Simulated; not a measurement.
# BeB₂: a line through a two-coordinate scan, part 2 of 2

One line of a two-coordinate grid on BeB₂ (P6/mmm, No. 191; 3 atoms in the cell): strain +e along x and -e along y is varied, at strain +e along z and -e/2 along x and y = 7.3 %.

DFT PBE+D3(BJ), scalar-relativistic, plane waves, PAW. Earlier steps stand in the parts before.

## 7. Grid point (3.7 %, 7.3 %)

input.yaml

```yaml
crystal:
  lattice:
    - [2.9052646646, 0.0, 0.0]
    - [-1.4526323323, 2.3313654151, 0.0]
    - [0.0, 0.0, 3.0272687106]
  atoms:
    - { symbol: Be, position: [0.0, 0.0, 0.0] }
    - { symbol: B, position: [0.3333333333, 0.6666666667, 0.5] }
    - { symbol: B, position: [0.6666666667, 0.3333333333, 0.5] }
basis:
  ecutwfc: 520.0
kpoints:
  mp_grid: { grid: [15, 15, 14] }
hamiltonian:
  xc: pbe
  dispersion: d3bj
scf:
  occupations: { method: gaussian, width: 0.15 }
output:
  forces: true
  stress: true
  eigenvalues: true
```

The run is started by

```sh
> dft run input.yaml --threads 1 --pin off --max-ram 2048MiB --backend cpu --events-out ev --progress --plain --runs-dir out
```

Standard output (excerpt; [...] marks lines left out):

```text
Warning: RAYON_NUM_THREADS=1 ignored (pool sized by the plan → 1); use --threads N
[...]
Pseudopotentials: kind: paw
Pseudopotential: Be, paw, valence charge 2, recommended cutoff 420 eV (normal), Be.paw
Pseudopotential: B, paw, valence charge 3, recommended cutoff 420 eV (normal), B.paw
Functional definition: PBE
[...]
Crystal: 3 atoms, lattice volume = 20.504 Å³
Basis set: ecut = 520 eV, 563 PW (Γ), exchange–correlation on 48×48×48 points (8 copies of the dense FFT grid, shifted against one another)
Bands: 8, of which v1, the nominal top of the filled ones, is band 4 counted from 1 (3 counted from 0)
Symmetry: 8 space group operations
Space group: Cmmm (ITA 65), of the structure as read, at distance tolerance 2.7e-5 Å
k-points: 512 of 3150
[...]
SCF iter   1: F=—  HF=-404.699719 eV  |F-HF|=—  |Δ(HF+E_count)|=         —  Δρ=3.61e-3  dr2=2.68e-3  ethr=1.77e-3  ⟨swp⟩=5.2  Hψ=30577  notcnv=0
[...]
SCF iter   6: F=-404.699074 eV  HF=-404.699074 eV  |F-HF|=7.37e-11  |Δ(HF+E_count)|=  8.36e-10  Δρ=7.10e-7  dr2=1.14e-10  ethr=3.11e-11  ⟨swp⟩=1.8  Hψ=13958  notcnv=0
[...]
SCF converged after 6 iterations
Free energy (F): -404.699074 eV
[...]
E sigma→0 (E₀):  -404.696004 eV
Entropy (-TS):   -0.006138 eV (-2.046 meV/atom)
Fermi energy:    9.812383 eV
[...]
--- Forces (eV/Å), atoms counted from 1 ---
  atom   1  Be     0.00000000     0.00000000     0.00000000
  atom   2  B      0.00000000    -1.48472231    -0.00000000
  atom   3  B      0.00000000     1.48472231     0.00000000
[...]
--- Stress (GPa, compression-positive) ---
        4.341791       0.000000       0.000000
        0.000000      54.061295       0.000000
        0.000000       0.000000     -18.369008
  P = ⅓ Tr σ = 13.3447 GPa (133.447 kbar)
--- Band table (eV; the first three rows and the last of 512) ---
  k-point 0: bands = ["-4.8336", "6.0774", "10.2160", "10.5901", "13.4527", "14.5233", "15.4000", "22.2344"]
[...]
```

Wall time 5.4 s (1 thread of Arm Neoverse V2, shared host); peak memory 0.39 GiB.

Energy on the map's scale: 112 meV/atom.

## 8. Point (7.3 %, 7.3 %)

Changes to input.yaml since step 7:

```diff
@@ -2,4 +2,4 @@
   lattice:
-    - [2.9052646646, 0.0, 0.0]
-    - [-1.4526323323, 2.3313654151, 0.0]
+    - [3.0115920349, 0.0, 0.0]
+    - [-1.5057960175, 2.2392832113, 0.0]
     - [0.0, 0.0, 3.0272687106]
```

The run is started by

```sh
> dft run input.yaml --threads 1 --pin off --max-ram 2048MiB --backend cpu --events-out ev --progress --plain --runs-dir out
```

Standard output (excerpt; [...] marks lines left out):

```text
[...]
SCF converged after 6 iterations
Free energy (F): -404.306244 eV
[...]
E sigma→0 (E₀):  -404.303230 eV
Entropy (-TS):   -0.006029 eV (-2.010 meV/atom)
Fermi energy:    9.903727 eV
[...]
--- Forces (eV/Å), atoms counted from 1 ---
  atom   1  Be     0.00000000     0.00000000     0.00000000
  atom   2  B      0.00000000    -3.11623960     0.00000000
  atom   3  B     -0.00000000     3.11623960     0.00000000
[...]
--- Stress (GPa, compression-positive) ---
      -17.971853      -0.000000      -0.000000
       -0.000000      87.387369       0.000000
       -0.000000       0.000000     -15.781264
  P = ⅓ Tr σ = 17.8781 GPa (178.781 kbar)
--- Band table (eV; the first three rows and the last of 512) ---
  k-point 0: bands = ["-4.8201", "6.0623", "10.1979", "10.5943", "13.5131", "14.1921", "15.3514", "23.0691"]
[...]
```

Run time: 7.3 s. Hardware: 1 thread of Arm Neoverse V2, shared host; peak memory 0.39 GiB.

That is 243 meV/atom from the zero.

## 9. Variant: symmetry.detect false, xc_grid 3

Changes to input.yaml since step 8:

```diff
@@ -9,4 +9,6 @@
     - { symbol: B, position: [0.6666666667, 0.3333333333, 0.5] }
+  symmetry: { detect: false }
 basis:
   ecutwfc: 520.0
+  xc_grid: 3
 kpoints:
@@ -20,3 +22,3 @@
   forces: true
+  eigenvalues: true
   stress: true
-  eigenvalues: true
```

The run is started by

```sh
> dft run input.yaml --threads 1 --pin off --max-ram 2048MiB --backend cpu --events-out ev --progress --plain --runs-dir out
```

Standard output (excerpt; [...] marks lines left out):

```text
Warning: RAYON_NUM_THREADS=1 ignored (pool sized by the plan → 1); use --threads N
[...]
[... 4 set-up lines as earlier in the session ...]
[...]
Crystal: 3 atoms, lattice volume = 20.415 Å³
Basis set: ecut = 520 eV, 543 PW (Γ), exchange–correlation on 72×72×72 points (27 copies of the dense FFT grid, shifted against one another)
Bands: 8, of which v1, the nominal top of the filled ones, is band 4 counted from 1 (3 counted from 0)
Symmetry: 1 space group operations
k-points: 1576 of 3150 (time reversal used)
[...]
SCF iter   1: F=—  HF=-404.306589 eV  |F-HF|=—  |Δ(HF+E_count)|=         —  Δρ=3.70e-3  dr2=2.30e-3  ethr=1.77e-3  ⟨swp⟩=5.2  Hψ=94358  notcnv=0
[...]
the search or the solves at the SCF's close seem to have found levels that the self-consistency loop had missed (the run counts 2). By its estimate they hold under 1e-12 electrons; where the run keeps them, the occupations were computed again with them
[...]
SCF converged after 6 iterations
Free energy (F): -404.306244 eV
[...]
E sigma→0 (E₀):  -404.303230 eV
Entropy (-TS):   -0.006029 eV (-2.010 meV/atom)
Fermi energy:    9.903719 eV
[...]
--- Forces (eV/Å), atoms counted from 1 ---
  atom   1  Be     0.00000002    -0.00000002     0.00000001
  atom   2  B     -0.00000103    -3.11622632    -0.00000007
  atom   3  B      0.00000098     3.11622636     0.00000002
[...]
--- Stress (GPa, compression-positive) ---
      -17.971987      -0.000002       0.000000
       -0.000002      87.387229      -0.000001
        0.000000      -0.000001     -15.781181
  P = ⅓ Tr σ = 17.8780 GPa (178.780 kbar)
--- Band table (eV; the first three rows and the last of 1576) ---
  k-point 0: bands = ["-4.8201", "6.0623", "10.1979", "10.5943", "13.5131", "14.1921", "15.3514", "23.0691"]
[...]
```

Run time: 40 s. Hardware: 1 thread of Arm Neoverse V2, shared host; peak memory 0.82 GiB.

| run | ending | energy change | pressure (GPa) | gap (eV) | force (eV/Å) | cycles | time |
| --- | --- | --- | --- | --- | --- | --- | --- |
| step 8 | converged | 0 | 17.9 | 0.00 | 3.12 | 6 | 7.3 s |
| variant | converged | 0.0 meV/atom | 17.9 | 0.00 | 3.12 | 6 | 40 s |

Changing the use of symmetry and numerical grids hardly moves the energy: 0.0 meV/atom. Cost: 40 s against 7.3 s.

## 10. The run at (11.0 %, 7.3 %)

Changes to input.yaml since step 8:

```diff
@@ -2,4 +2,4 @@
   lattice:
-    - [3.0115920349, 0.0, 0.0]
-    - [-1.5057960175, 2.2392832113, 0.0]
+    - [3.1182099172, 0.0, 0.0]
+    - [-1.5591049586, 2.1469494167, 0.0]
     - [0.0, 0.0, 3.0272687106]
```

The run is started by

```sh
> dft run input.yaml --threads 1 --pin off --max-ram 2048MiB --backend cpu --events-out ev --progress --plain --runs-dir out
```

Standard output (excerpt; [...] marks lines left out):

```text
[...]
SCF converged after 6 iterations
Free energy (F): -403.609615 eV
[...]
E sigma→0 (E₀):  -403.606146 eV
Entropy (-TS):   -0.006938 eV (-2.313 meV/atom)
Fermi energy:    10.012619 eV
[...]
--- Forces (eV/Å), atoms counted from 1 ---
  atom   1  Be     0.00000000    -0.00000000     0.00000000
  atom   2  B      0.00000000    -5.08060037     0.00000000
  atom   3  B     -0.00000000     5.08060037     0.00000000
[...]
--- Stress (GPa, compression-positive) ---
      -37.623663      -0.000000       0.000000
       -0.000000     127.597405       0.000000
        0.000000       0.000000     -11.686753
  P = ⅓ Tr σ = 26.0957 GPa (260.957 kbar)
--- Band table (eV; the first three rows and the last of 512) ---
  k-point 0: bands = ["-4.7986", "6.0322", "10.3375", "10.4599", "13.5940", "14.0259", "15.1031", "22.9372"]
[...]
```

It took 5.4 s on 1 thread of Arm Neoverse V2, shared host; peak memory 0.39 GiB.

That is 475 meV/atom from the zero.

## 11. Results

This closing draws on all 2 parts.

```
strain +e along x and -e along y (%)  step  energy (meV/atom)  slope (meV/atom per %)  pressure (GPa)  largest force on an atom (eV/Å)
                               −11.0     3                334                     −40            20.6                             4.30
                                −7.3     4                200                     −32            16.3                             3.04
                                −3.7     5                106                     −19            13.2                             1.49
                                 0.0     6                 70                       0            11.9                             0.00
                                 3.7     7                112                      23            13.3                             1.49
                                 7.3     8                243                      49            17.9                             3.12
                                11.0    10                475                      78            26.1                             5.08
```

Energies count from the relaxed crystal. Slopes come from the forces (and the stress, where the cell changes), not from differences of energies.

```csv
run,outcome
"step 9, run with symmetry.detect false, xc_grid 3 (against step 8)",0.0 meV/atom
```

The lowest point of the line is at 0.0 %, 70 meV/atom from the zero. Energies and slopes round the minimum, fitted together, put the minimum at 0.00 %, with a curvature of about 5.8 meV/atom per %². Divided by the reference volume, that is a stiffness of about 1400 GPa for this pattern of strain, with the ions clamped. The well is lopsided: two grid steps out, the energy rises by 130 meV/atom towards smaller values and 172 meV/atom towards larger ones. The highest point computed, at 11.0 %, lies 405 meV/atom above the lowest. This is one cut through a surface in two coordinates; the map's lowest point lies off it. With the other coordinates free, the energies away from the reference would be the same or lower.
